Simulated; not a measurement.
# FGeH₅OSSi: a spread of methods and bases, part 2 of 2

Gaussian basis; the settings change from run to run. The steps go on from the part before.

**6. PBE0-DH/cc-pVTZ-DK**

Options: multiplicity 3, finite nuclei, a point charge of 1.00 e beside it, high accuracy.

Input file in.yaml:

```yaml
crystal:
  periodic: [false, false, false]
  atoms:
    - {symbol: O, position_ang: [-0.009925, 1.558547, 0.617047]}
    - {symbol: Si, position_ang: [0.818336, 0.288280, 1.226306]}
    - {symbol: F, position_ang: [-0.122721, -0.421775, 2.304618]}
    - {symbol: S, position_ang: [1.326096, -0.991907, -0.355488]}
    - {symbol: Ge, position_ang: [-0.567339, -0.815864, -1.541715]}
    - {symbol: H, position_ang: [-0.541559, 2.079770, 1.221936]}
    - {symbol: H, position_ang: [2.045528, 0.677051, 1.948226]}
    - {symbol: H, position_ang: [-1.774456, -0.862384, -0.598341]}
    - {symbol: H, position_ang: [-0.545396, -2.042986, -2.461772]}
    - {symbol: H, position_ang: [-0.545462, 0.479969, -2.357817]}
basis:
  gaussian: {orbitals: cc-pVTZ-DK, nuclear_model: gaussian, point_charges: [{charge: 1.00, position_ang: [6.997, -0.349, 0.731]}]}
magnetization: {spin_polarized: true, initial_magnetization: 2}
hamiltonian: {xc: {name: PBE0-DH}}
accuracy: high
```

Run with:

```bash
dft run in.yaml --threads 4 --pin off --events-out ev --progress --plain --max-ram 10444MiB
```

The log of the run, shortened:

```text
Functional definition: PBE0-DH
  name "PBE0-DH"
  cite "Brémond & Adamo, J. Chem. Phys. 135, 024106 (2011) doi:10.1063/1.3604569"
  cite "Perdew, Burke & Ernzerhof, Phys. Rev. Lett. 77, 3865 (1996) doi:10.1103/PhysRevLett.77.3865"
[...]
4168 factors; integrals over basis functions are off by at most 4.6e-9 eV
[...]
mean field -80693.34868308 eV, -2965.4258681870 hartree, gradient 8.7e-8 eV, S^2 2.010095; 6 other end points of the search recorded, 0 dependent functions left out
21 core orbitals not correlated: weight in the atoms' cores, before any rotation towards them, 1.000 or more for the frozen orbitals, at most 0.000 for the correlated occupied ones
reference -80693.34868532 eV, -2965.4258682694 hartree; 22, 20 occupied and 198, 200 virtual orbitals, 4168 factors
second order -32.99697690 eV of doubles, -0.00000000 eV of singles
Total energy: -80697.47330744 eV, -2965.5774453363 hartree
Relativity: scalar
```

Run time: 41 s. Hardware: 4 threads of Intel Xeon at 2.80GHz, shared host; peak memory 2.2 GiB.

⟨S²⟩ 2.010.

**7. PBE0-DH/aug-pcseg-2**

Options: coordinates scaled by 0.96, the search for lower states set to off.

Input file in.yaml:

```yaml
crystal:
  periodic: [false, false, false]
  atoms:
    - {symbol: O, position_ang: [-0.009528, 1.496205, 0.592365]}
    - {symbol: Si, position_ang: [0.785603, 0.276749, 1.177254]}
    - {symbol: F, position_ang: [-0.117812, -0.404904, 2.212433]}
    - {symbol: S, position_ang: [1.273052, -0.952231, -0.341268]}
    - {symbol: Ge, position_ang: [-0.544646, -0.783229, -1.480046]}
    - {symbol: H, position_ang: [-0.519897, 1.996579, 1.173059]}
    - {symbol: H, position_ang: [1.963707, 0.649969, 1.870297]}
    - {symbol: H, position_ang: [-1.703478, -0.827888, -0.574408]}
    - {symbol: H, position_ang: [-0.523580, -1.961267, -2.363301]}
    - {symbol: H, position_ang: [-0.523644, 0.460770, -2.263504]}
basis:
  gaussian: {orbitals: aug-pcseg-2}
hamiltonian: {xc: {name: PBE0-DH}}
scf: {lower_state_search: off}
```

The command is unchanged.

The log of the run, shortened:

```text
Functional definition: PBE0-DH
  name "PBE0-DH"
  cite "Brémond & Adamo, J. Chem. Phys. 135, 024106 (2011) doi:10.1063/1.3604569"
  cite "Perdew, Burke & Ernzerhof, Phys. Rev. Lett. 77, 3865 (1996) doi:10.1103/PhysRevLett.77.3865"
[...]
2296 factors; integrals over basis functions are off by at most 1.1e-3 eV
[...]
mean field -80057.46306395 eV, -2942.0575027029 hartree, gradient 7.9e-6 eV, S^2 0.000000; 0 other end points of the search recorded, 0 dependent functions left out
21 core orbitals not correlated: weight in the atoms' cores, before any rotation towards them, 1.000 or more for the frozen orbitals, at most 0.000 for the correlated occupied ones
reference -80057.46309874 eV, -2942.0575039812 hartree; 21, 21 occupied and 324, 324 virtual orbitals, 2296 factors
second order -32.44201254 eV of doubles, -0.00000000 eV of singles
Total energy: -80061.51835031 eV, -2942.2065317276 hartree
Checks for a lower state left out: stability, starts, cluster_reference, orbital_swaps, neighbouring_geometries, increment
```

It took 9.5 s on 4 threads of Intel Xeon at 2.80GHz, shared host; peak memory 1.8 GiB.

**8. revPBE/cc-pVDZ**

Options: atoms shaken by 0.03 Å, density fitting with cc-pVTZ-jkfit, D3(BJ) with three-body dispersion, relativity set to none, the search for lower states set to light.

Input file in.yaml:

```yaml
crystal:
  periodic: [false, false, false]
  atoms:
    - {symbol: O, position_ang: [-0.037052, 1.557648, 0.596024]}
    - {symbol: Si, position_ang: [0.786978, 0.339561, 1.244581]}
    - {symbol: F, position_ang: [-0.091871, -0.437923, 2.263694]}
    - {symbol: S, position_ang: [1.271659, -1.018440, -0.314793]}
    - {symbol: Ge, position_ang: [-0.609650, -0.832029, -1.473235]}
    - {symbol: H, position_ang: [-0.488844, 2.079886, 1.210235]}
    - {symbol: H, position_ang: [2.028316, 0.667500, 1.895436]}
    - {symbol: H, position_ang: [-1.835456, -0.891459, -0.589047]}
    - {symbol: H, position_ang: [-0.549072, -2.029352, -2.455795]}
    - {symbol: H, position_ang: [-0.543676, 0.484302, -2.395915]}
basis:
  gaussian: {orbitals: cc-pVDZ, fitting: {mean_field: cc-pVTZ-jkfit}}
hamiltonian: {xc: {name: revPBE}, dispersion: d3bjatm, pseudopotentials: {relativity: none}}
scf: {lower_state_search: light}
```

Launched as before.

The log of the run:

```text
Functional definition: revPBE
  name "revPBE"
  cite "Zhang & Yang, Phys. Rev. Lett. 80, 890 (1998) doi:10.1103/PhysRevLett.80.890"
  cite "Perdew, Burke & Ernzerhof, Phys. Rev. Lett. 77, 3865 (1996) doi:10.1103/PhysRevLett.77.3865"
  parameter kappa = 1.245
  parameter beta = 0.06672455060314922
  exchange = pbe_x(kappa = kappa, mu = beta*pi^2/3)
  correlation = pbe_c(beta = beta)
757 factors; integrals over basis functions are off by at most 1.6e-1 eV
mean field evaluation 1: about -80063.2376 eV, gradient 6.0e1 eV
mean field evaluation 2: about -80045.3656 eV, gradient 1.1e2 eV
mean field evaluation 4: about -80069.2510 eV, gradient 8.0e0 eV
mean field evaluation 8: about -80069.3729 eV, gradient 1.3e-1 eV
mean field evaluation 16: about -80069.3729 eV, gradient 2.6e-5 eV
mean field -80069.37293054 eV, -2942.4951822271 hartree, gradient 2.6e-5 eV, S^2 0.000000; 0 other end points of the search recorded, 0 dependent functions left out
reference -80069.37297944 eV, -2942.4951840243 hartree; 42, 42 occupied and 74, 74 virtual orbitals, 757 factors
Total energy: -80069.98495309 eV, -2942.5176736409 hartree
```

It took 0.75 s on 4 threads of Intel Xeon at 2.80GHz, shared host.

**9. B3LYP/6-31G**

Input file in.yaml:

```yaml
crystal:
  periodic: [false, false, false]
  atoms:
    - {symbol: O, position_ang: [-0.009925, 1.558547, 0.617047]}
    - {symbol: Si, position_ang: [0.818336, 0.288280, 1.226306]}
    - {symbol: F, position_ang: [-0.122721, -0.421775, 2.304618]}
    - {symbol: S, position_ang: [1.326096, -0.991907, -0.355488]}
    - {symbol: Ge, position_ang: [-0.567339, -0.815864, -1.541715]}
    - {symbol: H, position_ang: [-0.541559, 2.079770, 1.221936]}
    - {symbol: H, position_ang: [2.045528, 0.677051, 1.948226]}
    - {symbol: H, position_ang: [-1.774456, -0.862384, -0.598341]}
    - {symbol: H, position_ang: [-0.545396, -2.042986, -2.461772]}
    - {symbol: H, position_ang: [-0.545462, 0.479969, -2.357817]}
basis:
  gaussian: {orbitals: 6-31G}
hamiltonian: {xc: {name: B3LYP}}
output: {forces: true}
```

Launched as before.

The log of the run, shortened:

```text
Functional definition: B3LYP
  name "B3LYP"
  cite "Stephens, Devlin, Chabalowski & Frisch, J. Phys. Chem. 98, 11623 (1994) doi:10.1021/j100096a001"
  cite "Becke, Phys. Rev. A 38, 3098 (1988) doi:10.1103/PhysRevA.38.3098"
  cite "Lee, Yang & Parr, Phys. Rev. B 37, 785 (1988) doi:10.1103/PhysRevB.37.785"
  cite "Vosko, Wilk & Nusair, Can. J. Phys. 58, 1200 (1980) doi:10.1139/p80-159"
[...]
840 factors; integrals over basis functions are off by at most 4.6e-4 eV
[...]
mean field -80068.05086932 eV, -2942.4465973735 hartree, gradient 2.4e-5 eV, S^2 0.000000; 0 other end points of the search recorded, 0 dependent functions left out
[...]
reference -80068.05114572 eV, -2942.4466075309 hartree; 42, 42 occupied and 41, 41 virtual orbitals, 840 factors
Total energy: -80068.05114572 eV, -2942.4466075309 hartree
Atom 0 at    -0.009925     1.558547     0.617047 Å, force    -1.170966     1.580958    -0.819542 eV/Å
Atom 1 at     0.818336     0.288280     1.226306 Å, force     3.582756     0.127103    -0.351112 eV/Å
Atom 2 at    -0.122721    -0.421775     2.304618 Å, force    -2.256809    -1.583992     2.508519 eV/Å
Atom 3 at     1.326096    -0.991907    -0.355488 Å, force     1.168671    -0.972426    -0.626277 eV/Å
Atom 4 at    -0.567339    -0.815864    -1.541715 Å, force    -0.908591    -0.012900    -0.873572 eV/Å
Atom 5 at    -0.541559     2.079770     1.221936 Å, force    -0.585448     0.790819     0.005650 eV/Å
Atom 6 at     2.045528     0.677051     1.948226 Å, force     0.250949     0.082671     0.160315 eV/Å
Atom 7 at    -1.774456    -0.862384    -0.598341 Å, force    -0.049971    -0.005085     0.059377 eV/Å
Atom 8 at    -0.545396    -2.042986    -2.461772 Å, force    -0.012588    -0.035447    -0.024330 eV/Å
Atom 9 at    -0.545462     0.479969    -2.357817 Å, force    -0.018003     0.028299    -0.039028 eV/Å
Dipole moment:    -0.324546     0.393055     0.010167 e Å
```

Wall time 1.5 s (4 threads of Intel Xeon at 2.80GHz, shared host).

Largest force 3.728 eV/Å, dipole 2.45 D.

**10. revPBE0/cc-pVTZ**

Set apart from the defaults: D3(BJ) dispersion, relativity set to scalar.

Changes to in.yaml since step 9:

```diff
@@ -14,4 +14,4 @@
 basis:
-  gaussian: {orbitals: 6-31G}
-hamiltonian: {xc: {name: B3LYP}}
+  gaussian: {orbitals: cc-pVTZ}
+hamiltonian: {xc: {name: revPBE0}, dispersion: d3bj, pseudopotentials: {relativity: scalar}}
 output: {forces: true}
```

The command is unchanged.

The log of the run, shortened:

```text
Functional definition: revPBE0
  name "revPBE0"
  cite "Zhang & Yang, Phys. Rev. Lett. 80, 890 (1998) doi:10.1103/PhysRevLett.80.890"
  cite "Adamo & Barone, J. Chem. Phys. 110, 6158 (1999) doi:10.1063/1.478522"
  cite "Perdew, Burke & Ernzerhof, Phys. Rev. Lett. 77, 3865 (1996) doi:10.1103/PhysRevLett.77.3865"
[...]
1595 factors; their error is unknown
[...]
mean field -80585.97133014 eV, -2961.4798232494 hartree, gradient 2.1e-5 eV, S^2 0.000000; 0 other end points of the search recorded, 0 dependent functions left out
[...]
reference -80585.97137174 eV, -2961.4798247782 hartree; 42, 42 occupied and 199, 199 virtual orbitals, 1595 factors
Total energy: -80586.52053147 eV, -2961.5000060259 hartree
Relativity: scalar
Atom 0 at    -0.009925     1.558547     0.617047 Å, force    -0.242090     0.338791    -0.106724 eV/Å
Atom 1 at     0.818336     0.288280     1.226306 Å, force     0.332016     0.035514    -0.050768 eV/Å
Atom 2 at    -0.122721    -0.421775     2.304618 Å, force    -0.256593    -0.201627     0.289158 eV/Å
Atom 3 at     1.326096    -0.991907    -0.355488 Å, force    -0.103210    -0.110533    -0.255925 eV/Å
Atom 4 at    -0.567339    -0.815864    -1.541715 Å, force    -0.221022     0.113074    -0.117044 eV/Å
Atom 5 at    -0.541559     2.079770     1.221936 Å, force     0.078847    -0.083088    -0.057407 eV/Å
Atom 6 at     2.045528     0.677051     1.948226 Å, force     0.031302     0.004893     0.013920 eV/Å
Atom 7 at    -1.774456    -0.862384    -0.598341 Å, force     0.324544    -0.004080    -0.256738 eV/Å
Atom 8 at    -0.545396    -2.042986    -2.461772 Å, force     0.035246     0.262494     0.262619 eV/Å
Atom 9 at    -0.545462     0.479969    -2.357817 Å, force     0.020961    -0.355437     0.278910 eV/Å
Dipole moment:    -0.256277     0.283133    -0.044968 e Å
```

Run time: 4.8 s. Hardware: 4 threads of Intel Xeon at 2.80GHz, shared host; peak memory 0.89 GiB.

Largest force 0.452 eV/Å, dipole 1.85 D.

**11. All runs side by side**

```csv
level,charge,multiplicity,geometry,functions,energy (eV),time
wPBEh/aug-cc-pVDZ,0,1,relaxed,181,-80062.701,5 s
PBE-QIDH/STO-3G,0,1,relaxed,51,-79115.572,4.1 s
PBE-QIDH/6-31G*,0,1,"relaxed, point charge",113,-80036.445,4.6 s
PBEsol/aug-cc-pVTZ,0,1,scaled,366,-79974.814,38 s
PBE0-DH/cc-pVTZ-DK,0,3,"relaxed, point charge",241,-80697.473,41 s
PBE0-DH/aug-pcseg-2,0,1,scaled,366,-80061.518,9.5 s
revPBE/cc-pVDZ,0,1,shaken,116,-80069.985,0.75 s
B3LYP/6-31G,0,1,relaxed,83,-80068.051,1.5 s
revPBE0/cc-pVTZ,0,1,relaxed,241,-80586.521,4.8 s
```

**12. Summary of results**

The summary covers parts 1 to 2.

| quantity | value |
| --- | --- |
| runs | 9 |
| quickest | revPBE/cc-pVDZ, 0.75 s |
| slowest | PBE0-DH/cc-pVTZ-DK, 41 s |
| spread of total energies, same state and geometry | 1470.9 eV |
| dipole, same state and geometry | 1.37 to 2.45 D |

What this shows: PBE0-DH/cc-pVTZ-DK took 55 times as long as revPBE/cc-pVDZ. The jobs differ in tasks and options as well as level. Total energies at one charge and spin differ by 1471 eV between levels, so only differences within one level mean anything. Some of these runs are scalar-relativistic and others not, which shifts the totals of all-electron atoms past neon by several eV an atom and more; core potentials, where a basis has them, take the core out of the total altogether. At the PBE0-D4/def2-TZVP geometry and in the same state, the sound runs without point charges leave forces up to 3.73 eV/Å (B3LYP/6-31G). At that geometry and state the dipole changes by 79 % between the lowest and highest value.
